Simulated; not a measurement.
# C3H6BBr: one molecule under many settings

How do the results and run time of C3H6BBr respond when the settings are drawn wide?

The runs use an electronic-structure code, Gaussian basis; the settings change from run to run.

## 1. The molecule

The structure was relaxed beforehand with PBE0-D4 in a triple-zeta def2 set.

SMILES `CC1CB1Br`, 11 atoms, charge 0, spin multiplicity 1.

Atoms are counted from 1 here; the program's logs count them from 0.

Bond lengths: C1–C2 1.509 Å, C1–H6 1.093 Å, C1–H7 1.094 Å, C1–H8 1.093 Å, C2–C3 1.561 Å, C2–B4 1.516 Å, C2–H9 1.089 Å, C3–B4 1.514 Å, C3–H10 1.086 Å, C3–H11 1.088 Å, B4–Br5 1.875 Å. Angles: C2–C1–H6 111.3°, C2–C1–H7 111.3°, C2–C1–H8 111.1°, H6–C1–H7 107.6°, H6–C1–H8 107.3°, H7–C1–H8 108.1°, C1–C2–C3 119.6°, C1–C2–B4 123.0°, C1–C2–H9 114.1°, C3–C2–B4 58.9°, C3–C2–H9 113.1°, B4–C2–H9 116.7°, C2–C3–B4 59.0°, C2–C3–H10 117.3°, C2–C3–H11 116.9°, B4–C3–H10 121.5°, B4–C3–H11 119.0°, H10–C3–H11 112.8° and more.

Coordinates:

```
C    -0.8395    0.1886    1.1297
C    -0.1210   -0.5364    0.0181
C     1.2665   -0.0156   -0.4716
B     0.0506    0.0437   -1.3715
Br   -0.7218    0.5904   -2.9898
H    -0.7717    1.2727    1.0052
H    -0.4134   -0.0587    2.1065
H    -1.9008   -0.0707    1.1463
H    -0.1679   -1.6223    0.0921
H     2.0496   -0.7527   -0.6237
H     1.6347    0.9040   -0.0208
```

## 2. B97/def2-TZVPD

Options: charge -1, multiplicity 2.

Input file in.yaml:

```yaml
crystal:
  periodic: [false, false, false]
  atoms:
    - {symbol: C, position_ang: [-0.839539, 0.188633, 1.129685]}
    - {symbol: C, position_ang: [-0.120996, -0.536445, 0.018120]}
    - {symbol: C, position_ang: [1.266504, -0.015611, -0.471596]}
    - {symbol: B, position_ang: [0.050554, 0.043748, -1.371507]}
    - {symbol: Br, position_ang: [-0.721756, 0.590387, -2.989808]}
    - {symbol: H, position_ang: [-0.771672, 1.272726, 1.005240]}
    - {symbol: H, position_ang: [-0.413429, -0.058688, 2.106480]}
    - {symbol: H, position_ang: [-1.900754, -0.070735, 1.146260]}
    - {symbol: H, position_ang: [-0.167864, -1.622262, 0.092132]}
    - {symbol: H, position_ang: [2.049560, -0.752672, -0.623717]}
    - {symbol: H, position_ang: [1.634693, 0.904019, -0.020791]}
basis:
  gaussian: {orbitals: def2-TZVPD}
total_charge: -1
magnetization: {spin_polarized: true, initial_magnetization: 1}
hamiltonian: {xc: {name: B97}}
```

On the command line:

```sh
> dft run in.yaml --threads 4 --pin off --events-out ev --progress --plain --max-ram 10444MiB
```

Output:

```text
Functional definition: B97
  name "B97"
  cite "Becke, J. Chem. Phys. 107, 8554 (1997) doi:10.1063/1.475007"
  parameter cx = 0.1943
  parameter cx0 = 0.8094
  parameter cx1 = 0.5073
  parameter cx2 = 0.7481
  parameter css0 = 0.1737
  parameter css1 = 2.3487
  parameter css2 = -2.4868
  parameter cos0 = 0.9454
  parameter cos1 = 0.7471
  parameter cos2 = -4.5961
  exchange = spin_sum(e_x_unif_s*poly(b97_u_x, cx0, cx1, cx2)) + cx*exact_x
  correlation = spin_sum(e_c_pw_same_spin*poly(b97_u_same, css0, css1, css2))
      + integral(e_c_pw_opposite_spin*poly(b97_u_opposite, cos0, cos1, cos2))
1449 factors; their error is unknown
mean field evaluation 1: about -73918.8500 eV, gradient 4.1e1 eV
mean field evaluation 2: about -73868.3387 eV, gradient 9.0e1 eV
mean field evaluation 4: about -73927.0515 eV, gradient 6.9e0 eV
mean field evaluation 8: about -73927.3236 eV, gradient 2.9e-1 eV
mean field evaluation 16: about -73927.5431 eV, gradient 1.6e-2 eV
mean field evaluation 32: about -73927.5431 eV, gradient 3.5e-5 eV
mean field evaluation 64: about -73927.3441 eV, gradient 2.4e0 eV
mean field -73927.54312954 eV, -2716.7871001219 hartree, gradient 6.9e-6 eV, S^2 0.754222; 10 other end points of the search recorded, 0 dependent functions left out
reference -73927.54319828 eV, -2716.7871026482 hartree; 33, 32 occupied and 226, 227 virtual orbitals, 1449 factors
Total energy: -73927.54319828 eV, -2716.7871026482 hartree
```

Run time: 2.1 min. Hardware: 4 threads of Arm Neoverse N1, shared host; peak memory 1.6 GiB.

⟨S²⟩ 0.754.

## 3. HF/def2-TZVP

Options: multiplicity 3, atoms shaken by 0.03 Å, high accuracy.

Input file in.yaml:

```yaml
crystal:
  periodic: [false, false, false]
  atoms:
    - {symbol: C, position_ang: [-0.875275, 0.159575, 1.141315]}
    - {symbol: C, position_ang: [-0.112775, -0.553923, 0.047331]}
    - {symbol: C, position_ang: [1.246787, 0.014496, -0.500443]}
    - {symbol: B, position_ang: [0.092148, 0.045155, -1.419526]}
    - {symbol: Br, position_ang: [-0.691249, 0.611693, -2.973326]}
    - {symbol: H, position_ang: [-0.728987, 1.236201, 0.974124]}
    - {symbol: H, position_ang: [-0.448238, -0.039432, 2.128528]}
    - {symbol: H, position_ang: [-1.901022, -0.006485, 1.174778]}
    - {symbol: H, position_ang: [-0.136624, -1.588279, 0.081843]}
    - {symbol: H, position_ang: [2.002938, -0.702486, -0.630487]}
    - {symbol: H, position_ang: [1.618765, 0.945052, -0.082901]}
basis:
  gaussian: {orbitals: def2-TZVP}
magnetization: {spin_polarized: true, initial_magnetization: 2}
hamiltonian: {xc: {name: HF}}
accuracy: high
output: {forces: true}
```

The command is unchanged.

Output, cut to the lines that bear on the results:

```text
Functional definition: HF
  name "HF"
  cite "Fock, Z. Phys. 61, 126 (1930) doi:10.1007/BF01340294"
  parent pbe
[...]
3629 factors; integrals over basis functions are off by at most 6.8e-9 eV
[...]
mean field -73854.60392832 eV, -2714.1066339173 hartree, gradient 2.5e-8 eV, S^2 2.031686; 0 other end points of the search recorded, 0 dependent functions left out
[...]
reference -73854.60392832 eV, -2714.1066339173 hartree; 33, 31 occupied and 175, 177 virtual orbitals, 3629 factors
Total energy: -73854.60392832 eV, -2714.1066339173 hartree
Atom 0 at    -0.875275     0.159575     1.141315 Å, force     2.043038     1.789205    -0.428444 eV/Å
Atom 1 at    -0.112775    -0.553923     0.047331 Å, force     2.019028     1.157659     3.624549 eV/Å
Atom 2 at     1.246787     0.014496    -0.500443 Å, force    -1.245298     0.331950     1.957082 eV/Å
Atom 3 at     0.092148     0.045155    -1.419526 Å, force     0.415134     0.536005    -3.576794 eV/Å
Atom 4 at    -0.691249     0.611693    -2.973326 Å, force    -1.156451     0.563641    -1.212003 eV/Å
Atom 5 at    -0.728987     1.236201     0.974124 Å, force    -0.207308    -0.385743     0.203139 eV/Å
Atom 6 at    -0.448238    -0.039432     2.128528 Å, force    -0.001942    -0.352037    -0.325318 eV/Å
Atom 7 at    -1.901022    -0.006485     1.174778 Å, force    -1.636444    -0.664561    -0.139028 eV/Å
Atom 8 at    -0.136624    -1.588279     0.081843 Å, force    -0.446155    -1.837529    -0.236298 eV/Å
Atom 9 at     2.002938    -0.702486    -0.630487 Å, force     0.656956    -1.044353    -0.175221 eV/Å
Atom 10 at     1.618765     0.945052    -0.082901 Å, force    -0.440558    -0.094239     0.308336 eV/Å
Dipole moment:     0.050382    -0.185847     0.714198 e Å
```

It took 33 s on 4 threads of Arm Neoverse N1, shared host; peak memory 1.4 GiB.

Largest force 4.307 eV/Å, dipole 3.55 D, ⟨S²⟩ 2.032.

## 4. LC-wPBE/def2-SVP

This run has atoms shaken by 0.03 Å, relativity set to none.

Input file in.yaml:

```yaml
crystal:
  periodic: [false, false, false]
  atoms:
    - {symbol: C, position_ang: [-0.832347, 0.217939, 1.086378]}
    - {symbol: C, position_ang: [-0.127437, -0.548371, 0.051761]}
    - {symbol: C, position_ang: [1.263490, 0.003321, -0.510481]}
    - {symbol: B, position_ang: [0.067112, 0.020951, -1.381581]}
    - {symbol: Br, position_ang: [-0.785161, 0.603028, -2.994165]}
    - {symbol: H, position_ang: [-0.731603, 1.252797, 1.033373]}
    - {symbol: H, position_ang: [-0.398742, -0.053248, 2.161678]}
    - {symbol: H, position_ang: [-1.941257, 0.008162, 1.165520]}
    - {symbol: H, position_ang: [-0.158736, -1.662381, 0.047319]}
    - {symbol: H, position_ang: [2.080816, -0.802154, -0.618989]}
    - {symbol: H, position_ang: [1.647932, 0.905924, 0.020994]}
basis:
  gaussian: {orbitals: def2-SVP}
hamiltonian: {xc: {name: LC-wPBE}, pseudopotentials: {relativity: none}}
output: {forces: true}
```

Launched as before.

Output, cut to the lines that bear on the results:

```text
Functional definition: LC-wPBE
  name "LC-wPBE"
  cite "Vydrov & Scuseria, J. Chem. Phys. 125, 234109 (2006) doi:10.1063/1.2409292"
  cite "Heyd & Scuseria, J. Chem. Phys. 120, 7274 (2004) doi:10.1063/1.1668634"
  cite "Ernzerhof & Perdew, J. Chem. Phys. 109, 3313 (1998) doi:10.1063/1.476928"
  cite "Perdew, Burke & Ernzerhof, Phys. Rev. Lett. 77, 3865 (1996) doi:10.1103/PhysRevLett.77.3865"
  parent pbe
[...]
1321 factors; their error is unknown
392 factors; integrals over basis functions are off by at most 1.9e-5 eV
[...]
mean field -73907.35771577 eV, -2716.0452998484 hartree, gradient 2.8e-5 eV, S^2 0.000000; 0 other end points of the search recorded, 0 dependent functions left out
[...]
reference -73907.35771578 eV, -2716.0452998486 hartree; 32, 32 occupied and 86, 86 virtual orbitals, 1321 factors
Total energy: -73907.35771578 eV, -2716.0452998486 hartree
[...]
Atom 1 at    -0.127437    -0.548371     0.051761 Å, force     1.242791    -0.348914    -2.709092 eV/Å
Atom 2 at     1.263490     0.003321    -0.510481 Å, force     1.724646    -1.295814     1.604854 eV/Å
Atom 3 at     0.067112     0.020951    -1.381581 Å, force    -1.537316     0.314322    -0.620094 eV/Å
Atom 4 at    -0.785161     0.603028    -2.994165 Å, force     0.467252    -0.313834     0.711103 eV/Å
Atom 5 at    -0.731603     1.252797     1.033373 Å, force     0.332451     2.319212    -0.514645 eV/Å
Atom 6 at    -0.398742    -0.053248     2.161678 Å, force    -0.864407     0.482561    -1.981139 eV/Å
Atom 7 at    -1.941257     0.008162     1.165520 Å, force     0.974385     0.049464    -0.290278 eV/Å
Atom 8 at    -0.158736    -1.662381     0.047319 Å, force    -0.082952     0.611077     0.415228 eV/Å
Atom 9 at     2.080816    -0.802154    -0.618989 Å, force    -1.189449     1.268469     0.036191 eV/Å
Atom 10 at     1.647932     0.905924     0.020994 Å, force    -0.189305    -0.414336    -0.577321 eV/Å
Dipole moment:     0.105983    -0.066087     0.205945 e Å
```

Run time: 2.6 s. Hardware: 4 threads of Arm Neoverse N1, shared host.

Largest force 4.829 eV/Å, dipole 1.16 D.

## 5. PBE0-DH/STO-3G

Input file in.yaml:

```yaml
crystal:
  periodic: [false, false, false]
  atoms:
    - {symbol: C, position_ang: [-0.839539, 0.188633, 1.129685]}
    - {symbol: C, position_ang: [-0.120996, -0.536445, 0.018120]}
    - {symbol: C, position_ang: [1.266504, -0.015611, -0.471596]}
    - {symbol: B, position_ang: [0.050554, 0.043748, -1.371507]}
    - {symbol: Br, position_ang: [-0.721756, 0.590387, -2.989808]}
    - {symbol: H, position_ang: [-0.771672, 1.272726, 1.005240]}
    - {symbol: H, position_ang: [-0.413429, -0.058688, 2.106480]}
    - {symbol: H, position_ang: [-1.900754, -0.070735, 1.146260]}
    - {symbol: H, position_ang: [-0.167864, -1.622262, 0.092132]}
    - {symbol: H, position_ang: [2.049560, -0.752672, -0.623717]}
    - {symbol: H, position_ang: [1.634693, 0.904019, -0.020791]}
basis:
  gaussian: {orbitals: STO-3G}
hamiltonian: {xc: {name: PBE0-DH}}
output: {forces: true}
```

Launched as before.

Output, cut to the lines that bear on the results:

```text
Functional definition: PBE0-DH
  name "PBE0-DH"
  cite "Brémond & Adamo, J. Chem. Phys. 135, 024106 (2011) doi:10.1063/1.3604569"
  cite "Perdew, Burke & Ernzerhof, Phys. Rev. Lett. 77, 3865 (1996) doi:10.1103/PhysRevLett.77.3865"
[...]
534 factors; integrals over basis functions are off by at most 8.9e-5 eV
[...]
mean field -73106.28439603 eV, -2686.6063983346 hartree, gradient 2.4e-6 eV, S^2 0.000000; 0 other end points of the search recorded, 0 dependent functions left out
13 core orbitals not correlated: weight in the atoms' cores, before any rotation towards them, 1.000 or more for the frozen orbitals, at most 0.000 for the correlated occupied ones
reference -73106.28440765 eV, -2686.6063987619 hartree; 19, 19 occupied and 12, 12 virtual orbitals, 534 factors
second order -7.05022131 eV of doubles, -0.00000000 eV of singles
[...]
Atom 1 at    -0.120996    -0.536445     0.018120 Å, force     0.702102    -0.237366    -0.409715 eV/Å
Atom 2 at     1.266504    -0.015611    -0.471596 Å, force    -0.271419    -0.052042     0.175524 eV/Å
Atom 3 at     0.050554     0.043748    -1.371507 Å, force    -0.673766     0.561092    -1.564789 eV/Å
Atom 4 at    -0.721756     0.590387    -2.989808 Å, force     0.504655    -0.371416     1.026196 eV/Å
Atom 5 at    -0.771672     1.272726     1.005240 Å, force     0.046039     0.055682    -0.023170 eV/Å
Atom 6 at    -0.413429    -0.058688     2.106480 Å, force     0.016277    -0.053273     0.084866 eV/Å
Atom 7 at    -1.900754    -0.070735     1.146260 Å, force    -0.116500    -0.084022     0.013430 eV/Å
Atom 8 at    -0.167864    -1.622262     0.092132 Å, force    -0.064173    -0.171699     0.099803 eV/Å
Atom 9 at     2.049560    -0.752672    -0.623717 Å, force     0.110474    -0.112202     0.007877 eV/Å
Atom 10 at     1.634693     0.904019    -0.020791 Å, force     0.064873     0.070824     0.062047 eV/Å
Dipole moment:     0.039048    -0.043122     0.109555 e Å
```

It took 2.4 s on 4 threads of Arm Neoverse N1, shared host.

Largest force 1.794 eV/Å, dipole 0.60 D.

## 6. r2SCAN/aug-cc-pVTZ

Set apart from the defaults: charge -1, multiplicity 2, the search for lower states set to off.

in.yaml, as its differences from that of step 5:

```diff
@@ -15,4 +15,7 @@
 basis:
-  gaussian: {orbitals: STO-3G}
-hamiltonian: {xc: {name: PBE0-DH}}
+  gaussian: {orbitals: aug-cc-pVTZ}
+total_charge: -1
+magnetization: {spin_polarized: true, initial_magnetization: 1}
+hamiltonian: {xc: {name: r2SCAN}}
+scf: {lower_state_search: off}
 output: {forces: true}
```

Same command.

Output, cut to the lines that bear on the results:

```text
Functional definition: r2SCAN
  name "r2SCAN"
  cite "Furness, Kaplan, Ning, Perdew & Sun, J. Phys. Chem. Lett. 11, 8208 (2020) doi:10.1021/acs.jpclett.0c02405"
  cite "Furness, Kaplan, Ning, Perdew & Sun, J. Phys. Chem. Lett. 11, 9248 (2020) doi:10.1021/acs.jpclett.0c03077"
  parent r2scan
[...]
1649 factors; their error is unknown
[...]
mean field -73930.89474741 eV, -2716.9102698071 hartree, gradient 7.7e-6 eV, S^2 0.757211; 0 other end points of the search recorded, 0 dependent functions left out
[...]
reference -73930.89483104 eV, -2716.9102728803 hartree; 33, 32 occupied and 348, 349 virtual orbitals, 1649 factors
Total energy: -73930.89483104 eV, -2716.9102728803 hartree
Atom 0 at    -0.839539     0.188633     1.129685 Å, force     0.102875    -0.050424     0.096865 eV/Å
Atom 1 at    -0.120996    -0.536445     0.018120 Å, force    -0.192376     0.170775    -0.478603 eV/Å
Atom 2 at     1.266504    -0.015611    -0.471596 Å, force     0.106712     0.345349    -0.103658 eV/Å
Atom 3 at     0.050554     0.043748    -1.371507 Å, force     0.018269    -0.035120     0.605306 eV/Å
Atom 4 at    -0.721756     0.590387    -2.989808 Å, force    -0.446686     0.260083    -1.056870 eV/Å
Atom 5 at    -0.771672     1.272726     1.005240 Å, force     0.019681     0.042062    -0.077482 eV/Å
Atom 6 at    -0.413429    -0.058688     2.106480 Å, force    -0.009579    -0.063509     0.281834 eV/Å
Atom 7 at    -1.900754    -0.070735     1.146260 Å, force    -0.065421    -0.020258     0.033924 eV/Å
Atom 8 at    -0.167864    -1.622262     0.092132 Å, force     0.030484    -0.343208     0.338640 eV/Å
Atom 9 at     2.049560    -0.752672    -0.623717 Å, force     0.295659    -0.280806     0.153660 eV/Å
Atom 10 at     1.634693     0.904019    -0.020791 Å, force     0.140382    -0.024943     0.206382 eV/Å
Dipole moment:    -0.179115     0.765990    -1.567545 e Å
Checks for a lower state left out: stability, starts, cluster_reference, orbital_swaps, neighbouring_geometries, increment
```

Wall time 32 s (4 threads of Arm Neoverse N1, shared host); peak memory 0.87 GiB.

Largest force 1.176 eV/Å, ⟨S²⟩ 0.757.

## 7. MP2/pcseg-2

Options: atoms shaken by 0.08 Å, a point charge of -1.00 e beside it.

Input file in.yaml:

```yaml
crystal:
  periodic: [false, false, false]
  atoms:
    - {symbol: C, position_ang: [-0.950186, 0.080772, 1.019435]}
    - {symbol: C, position_ang: [-0.107194, -0.502294, 0.098245]}
    - {symbol: C, position_ang: [1.304829, 0.001632, -0.440490]}
    - {symbol: B, position_ang: [0.080085, 0.219714, -1.305265]}
    - {symbol: Br, position_ang: [-0.756766, 0.494251, -2.854209]}
    - {symbol: H, position_ang: [-0.727839, 1.222662, 1.026614]}
    - {symbol: H, position_ang: [-0.301953, -0.012838, 2.208122]}
    - {symbol: H, position_ang: [-1.882292, 0.006077, 1.081857]}
    - {symbol: H, position_ang: [-0.071877, -1.717770, 0.110961]}
    - {symbol: H, position_ang: [2.164879, -0.815797, -0.658264]}
    - {symbol: H, position_ang: [1.507740, 1.074174, -0.131964]}
basis:
  gaussian: {orbitals: pcseg-2, point_charges: [{charge: -1.00, position_ang: [6.227, 0.151, -0.915]}]}
hamiltonian: {xc: {name: HF}}
correlation: {method: mp2}
```

Same command.

Output:

```text
Functional definition: HF
  name "HF"
  cite "Fock, Z. Phys. 61, 126 (1930) doi:10.1007/BF01340294"
  parent pbe
  exchange = exact_x
  correlation = 0
1467 factors; integrals over basis functions are off by at most 1.3e-3 eV
mean field evaluation 1: about -73850.0086 eV, gradient 4.0e1 eV
mean field evaluation 2: about -73850.2402 eV, gradient 4.0e1 eV
mean field evaluation 4: about -73854.9459 eV, gradient 4.4e0 eV
mean field evaluation 8: about -73855.0345 eV, gradient 2.9e-1 eV
mean field -73855.03509315 eV, -2714.1224789325 hartree, gradient 1.8e-6 eV, S^2 0.000000; 0 other end points of the search recorded, 0 dependent functions left out
13 core orbitals not correlated: weight in the atoms' cores, before any rotation towards them, 1.000 or more for the frozen orbitals, at most 0.000 for the correlated occupied ones
reference -73855.03509315 eV, -2714.1224789325 hartree; 19, 19 occupied and 215, 215 virtual orbitals, 1467 factors
second order -22.65163405 eV of doubles, -0.00000000 eV of singles
Total energy: -73877.68672720 eV, -2714.9549111300 hartree
```

Run time: 7 s. Hardware: 4 threads of Arm Neoverse N1, shared host; peak memory 0.63 GiB.

## 8. r2SCAN50/STO-3G

Set apart from the defaults: unrestricted orbitals, atoms shaken by 0.08 Å, density fitting with cc-pVTZ-jkfit, D3(BJ) dispersion.

Input file in.yaml:

```yaml
crystal:
  periodic: [false, false, false]
  atoms:
    - {symbol: C, position_ang: [-0.972503, 0.221443, 1.269899]}
    - {symbol: C, position_ang: [-0.078024, -0.396701, -0.120352]}
    - {symbol: C, position_ang: [1.342725, -0.027082, -0.558110]}
    - {symbol: B, position_ang: [-0.007939, 0.009323, -1.394538]}
    - {symbol: Br, position_ang: [-0.722832, 0.672415, -3.004315]}
    - {symbol: H, position_ang: [-0.699019, 1.223506, 0.916160]}
    - {symbol: H, position_ang: [-0.408278, 0.001652, 2.091113]}
    - {symbol: H, position_ang: [-1.841720, -0.116305, 1.038180]}
    - {symbol: H, position_ang: [-0.113268, -1.592124, 0.104124]}
    - {symbol: H, position_ang: [2.091353, -0.747881, -0.697008]}
    - {symbol: H, position_ang: [1.605621, 0.870625, -0.137120]}
basis:
  gaussian: {orbitals: STO-3G, fitting: {mean_field: cc-pVTZ-jkfit}}
magnetization: {spin_polarized: true, initial_magnetization: 0}
hamiltonian: {xc: {name: r2SCAN50}, dispersion: d3bj}
output: {forces: true}
```

The command is unchanged.

Output, cut to the lines that bear on the results:

```text
Warning: the engine holds no damping parameters fitted to this dispersion correction and functional, so the run takes those fitted to r2scan50 beside the three-body term, which d3bj leaves out (hamiltonian.dispersion, under Limitations)
Functional definition: r2SCAN50
  name "r2SCAN50"
  cite "Bursch, Neugebauer, Ehlert & Grimme, J. Chem. Phys. 156, 134105 (2022) doi:10.1063/5.0086040"
  cite "Furness, Kaplan, Ning, Perdew & Sun, J. Phys. Chem. Lett. 11, 8208 (2020) doi:10.1021/acs.jpclett.0c02405"
  cite "Furness, Kaplan, Ning, Perdew & Sun, J. Phys. Chem. Lett. 11, 9248 (2020) doi:10.1021/acs.jpclett.0c03077"
  parent r2scan
[...]
703 factors; integrals over basis functions are off by at most 1.9e-2 eV
[...]
mean field -73119.35341492 eV, -2687.0866759206 hartree, gradient 4.5e-6 eV, S^2 0.000000; 0 other end points of the search recorded, 0 dependent functions left out
[...]
reference -73119.35341863 eV, -2687.0866760567 hartree; 32, 32 occupied and 12, 12 virtual orbitals, 703 factors
[...]
Atom 0 at    -0.972503     0.221443     1.269899 Å, force    10.188391     3.418773    -7.527050 eV/Å
Atom 1 at    -0.078024    -0.396701    -0.120352 Å, force    -2.162906    -8.069765    12.851874 eV/Å
Atom 2 at     1.342725    -0.027082    -0.558110 Å, force    -4.621429    -0.290683    -1.680896 eV/Å
Atom 3 at    -0.007939     0.009323    -1.394538 Å, force     2.173086     3.786362    -8.515790 eV/Å
Atom 4 at    -0.722832     0.672415    -3.004315 Å, force     0.374057    -0.708751     1.308122 eV/Å
Atom 5 at    -0.699019     1.223506     0.916160 Å, force    -1.739663     0.382103     1.496154 eV/Å
Atom 6 at    -0.408278     0.001652     2.091113 Å, force     0.952673    -1.295456     3.064368 eV/Å
Atom 7 at    -1.841720    -0.116305     1.038180 Å, force    -7.380659    -2.275374    -0.553472 eV/Å
Atom 8 at    -0.113268    -1.592124     0.104124 Å, force    -0.217413     3.589396    -1.280754 eV/Å
Atom 9 at     2.091353    -0.747881    -0.697008 Å, force     0.922717    -1.189959     0.189400 eV/Å
Atom 10 at     1.605621     0.870625    -0.137120 Å, force     1.511145     2.653354     0.648044 eV/Å
Dipole moment:    -0.038570    -0.134259     0.234107 e Å
```

It took 3.2 s on 4 threads of Arm Neoverse N1, shared host.

Largest force 15.329 eV/Å, dipole 1.31 D, ⟨S²⟩ 0.000.

(Part 1 of 2 ends here.)
